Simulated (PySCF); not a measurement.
# CH5BClNSi (SMILES Cl[SiH2]B1CN1): SVWN5/def2-SVP

What is the vertical ionisation energy of CH5BClNSi at SVWN5/def2-SVP? 

The calculation is run with PySCF 2.14.0.

## 1. The molecule

The species is CH5BClNSi (10 atoms), meant as a singlet with charge 0. As SMILES, `Cl[SiH2]B1CN1`. Geometry: relaxed at PBE0-D4/def2-TZVP. This is one conformer, not always the lowest.

Bond lengths: Cl1–Si2 2.066 Å, Si2–B3 1.984 Å, B3–C4 1.572 Å, B3–N5 1.343 Å, C4–N5 1.458 Å, Si2–H6 1.485 Å, Si2–H7 1.484 Å, C4–H8 1.089 Å, C4–H9 1.089 Å, N5–H10 1.003 Å. Some angles: Cl1–Si2–B3 108.7°, Si2–B3–C4 154.0°, Si2–B3–N5 146.6°, C4–B3–N5 59.4°, B3–C4–N5 52.5°, B3–N5–C4 68.1°, Cl1–Si2–H6 107.7°, Cl1–Si2–H7 107.1°, B3–Si2–H6 110.8°, B3–Si2–H7 113.6°.

## 2. The energy at SVWN5/def2-SVP

input.py reads:

```python
# Cl[SiH2]B1CN1
from pyscf import gto, dft

system = gto.M(
    atom='''
Cl      -2.381800       1.619200      -1.070000
Si      -0.539200       1.706100      -0.140500
B        0.179300      -0.136900       0.017800
C        0.082800      -1.664900       0.373000
N        1.240900      -0.943600      -0.141600
H       -0.738000       2.312500       1.200700
H        0.316200       2.609800      -0.950000
H       -0.399000      -2.366300      -0.305900
H        0.136600      -2.009000       1.404500
H        2.185400      -1.177900      -0.384900
''',
    verbose=3,
    max_memory=1860,
    basis='def2-svp',
)

mf = dft.RKS(system, xc='svwn')
mf.conv_tol = 1e-10
mf.grids.level = 3
mf.kernel()
if not mf.converged:
    mf = mf.newton().run(mf.mo_coeff, mf.mo_occ)

e_tot = mf.e_tot
print('Final energy', e_tot)
```

Launch:

```
OMP_NUM_THREADS=1 python input.py
```

Output:

```text
converged SCF energy = -866.355055381113
Final energy -866.3550553811133
```

Run time: 7.5 s. Hardware: 1 thread of Arm Neoverse V2, shared host; peak memory 0.34 GiB.

## 3. The doublet cation at the same level

job.py reads:

```python
from pyscf import gto, dft

system = gto.M(
    atom='''
Cl    -2.381800     1.619200    -1.070000
Si    -0.539200     1.706100    -0.140500
B      0.179300    -0.136900     0.017800
C      0.082800    -1.664900     0.373000
N      1.240900    -0.943600    -0.141600
H     -0.738000     2.312500     1.200700
H      0.316200     2.609800    -0.950000
H     -0.399000    -2.366300    -0.305900
H      0.136600    -2.009000     1.404500
H      2.185400    -1.177900    -0.384900
''',
    verbose=4,
    max_memory=1860,
    basis='def2-svp',
    spin=1,
    charge=1,
)

mf = dft.UKS(system, xc='svwn')
mf.conv_tol = 1e-10
mf.grids.level = 3
mf.kernel()
if not mf.converged:
    mf = mf.newton().run(mf.mo_coeff, mf.mo_occ)

e_tot = mf.e_tot
print('Final energy', e_tot)
```

Launch:

```
OMP_NUM_THREADS=1 python job.py
```

Output:

```text
PySCF version 2.14.0

[INPUT] num. atoms = 10
[INPUT] num. electrons = 53
[INPUT] charge = 1
[INPUT] spin (= nelec alpha-beta = 2S) = 1
[INPUT] symmetry False subgroup None
[INPUT] Mole.unit = angstrom
[INPUT] Symbol           X                Y                Z      unit          X                Y                Z       unit  Magmom
[INPUT]  1 Cl    -2.381800000000   1.619200000000  -1.070000000000 AA   -4.500949683489   3.059844540896  -2.022006953285 Bohr   0.0
[INPUT]  2 Si    -0.539200000000   1.706100000000  -0.140500000000 AA   -1.018940326365   3.224061741120  -0.265506520501 Bohr   0.0
[INPUT]  3 B      0.179300000000  -0.136900000000   0.017800000000 AA    0.338827894135  -0.258703506453   0.033637125017 Bohr   0.0
[INPUT]  4 C      0.082800000000  -1.664900000000   0.373000000000 AA    0.156469323114  -3.146205024788   0.704867844463 Bohr   0.0
[INPUT]  5 N      1.240900000000  -0.943600000000  -0.141600000000 AA    2.344961147973  -1.783145571140  -0.267585219238 Bohr   0.0
[INPUT]  6 H     -0.738000000000   2.312500000000   1.200700000000 AA   -1.394617879929   4.369991663057   2.268994157765 Bohr   0.0
[INPUT]  7 H      0.316200000000   2.609800000000  -0.950000000000 AA    0.597531400587   4.931807239890  -1.795239818337 Bohr   0.0
[INPUT]  8 H     -0.399000000000  -2.366300000000  -0.305900000000 AA   -0.754000723701  -4.471658928558  -0.578067221504 Bohr   0.0
[INPUT]  9 H      0.136600000000  -2.009000000000   1.404500000000 AA    0.258136588616  -3.796459784251   2.654120341952 Bohr   0.0
[INPUT] 10 H      2.185400000000  -1.177900000000  -0.384900000000 AA    4.129807472624  -2.225908402125  -0.727355585345 Bohr   0.0

nuclear repulsion = 239.455018815607
number of shells = 49
number of NR pGTOs = 179
number of NR cGTOs = 103
basis = def2-svp
ecp = {}

[... 70 lines left out ...]
[... the frontier-level lines of each cycle are left out ...]
[... 8 lines left out ...]
[... 19 lines left out ...]
[... 8 lines left out ...]
[... 11 lines left out ...]
[... 8 lines left out ...]
[... 11 lines left out ...]
[... 8 lines left out ...]
[... 11 lines left out ...]
[... 8 lines left out ...]
[... 11 lines left out ...]
[... 8 lines left out ...]
[... 11 lines left out ...]
[... 8 lines left out ...]
[... 1 line left out ...]
cycle= 30 E= -866.004811798091  delta_E= -5.05e-11  |g|= 1.5e-06  |ddm|= 2.45e-05



Extra cycle  E= -866.004811789581  delta_E= 8.51e-09  |g|= 9.8e-05  |ddm|= 0.000479
SCF not converged.
SCF energy = -866.004811789581 after 50 cycles  <S^2> = 0.75129408  2S+1 = 2.0012937

******** <class 'pyscf.soscf.newton_ah.SecondOrderUKS'> ********
method = SecondOrderUKS
initial guess = minao
damping factor = 0
level_shift factor = 0
DIIS = <class 'pyscf.scf.diis.CDIIS'>
diis_start_cycle = 1
diis_space = 8
diis_damp = 0
SCF conv_tol = 1e-10
SCF conv_tol_grad = None
SCF max_cycles = 50
direct_scf = True
direct_scf_tol = 1e-13
number electrons alpha = 27  beta = 26
XC library pyscf.dft.libxc version 7.0.0
    S. Lehtola, C. Steigemann, M. J.T. Oliveira, and M. A.L. Marques.,  SoftwareX 7, 1–5 (2018)
XC functionals = svwn
    P. A. M. Dirac.,  Math. Proc. Cambridge Philos. Soc. 26, 376 (1930)
    F. Bloch.,  Z. Phys. 57, 545 (1929)
    S. H. Vosko, L. Wilk, and M. Nusair.,  Can. J. Phys. 58, 1200 (1980)
radial grids:
    Treutler-Ahlrichs [JCP 102, 346 (1995); DOI:10.1063/1.469408] (M4) radial grids

becke partition: Becke, JCP 88, 2547 (1988); DOI:10.1063/1.454033
pruning grids: <function nwchem_prune>
grids dens level: 3
symmetrized grids: False
atomic radii adjust function: <function treutler_atomic_radii_adjust>
small_rho_cutoff = 0
******** <class 'pyscf.dft.uks.UKS'> Newton solver flags ********
SCF tol = 1e-10
conv_tol_grad = None
max. SCF cycles = 50
direct_scf = True
direct_scf_tol = 1e-13
max_cycle_inner = 12
max_stepsize = 0.05
ah_start_tol = 1e+09
ah_level_shift = 0
ah_conv_tol = 1e-12
ah_lindep = 1e-14
ah_start_cycle = 1
ah_max_cycle = 40
ah_grad_trust_region = 2.5
kf_interval = 4
kf_trust_region = 5
canonicalization = True
Set conv_tol_grad to 1e-05



Initial guess E= -866.004811789581  |g|= 9.80284e-05
macro= 0  E= -866.004811798088  delta_E= -8.50764e-09  |g|= 9.80284e-05  1 KF 3 JK
macro= 1  E= -866.004811798083  delta_E= 5.45697e-12  |g|= 3.32503e-06  1 KF 2 JK
Canonicalize SCF orbitals
macro X = 2  E=-866.004811798083  |g|= 3.32503e-06  total 3 KF 8 JK
converged SCF energy = -866.004811798083  <S^2> = 0.75129405  2S+1 = 2.0012936
Final energy -866.004811798083
```

It took 36 s on 1 thread of Arm Neoverse V2, shared host; peak memory 0.36 GiB.

## 4. Results

At SVWN5/def2-SVP:

| quantity | value |
| --- | --- |
| singlet CH5BClNSi: total energy | -866.35506 Eh |
| singlet CH5BClNSi: dipole moment | 3.04 D |
| singlet CH5BClNSi: HOMO energy | -6.65 eV |
| singlet CH5BClNSi: LUMO energy | -1.95 eV |
| singlet CH5BClNSi: HOMO–LUMO gap | 4.70 eV |
| doublet cation: total energy | -866.00481 Eh |
| doublet cation: HOMO energy (highest over α and β) | -12.41 eV |
| doublet cation: LUMO energy (lowest over α and β) | -12.40 eV |
| doublet cation: ⟨S²⟩ | 0.751 |
| vertical ionisation energy (to the doublet cation) | 9.531 eV |

In words: Removing an electron at fixed nuclei costs 9.53 eV (220 kcal/mol). −ε(HOMO) before ionisation, 6.65 eV, is 2.89 eV below this ionisation energy.
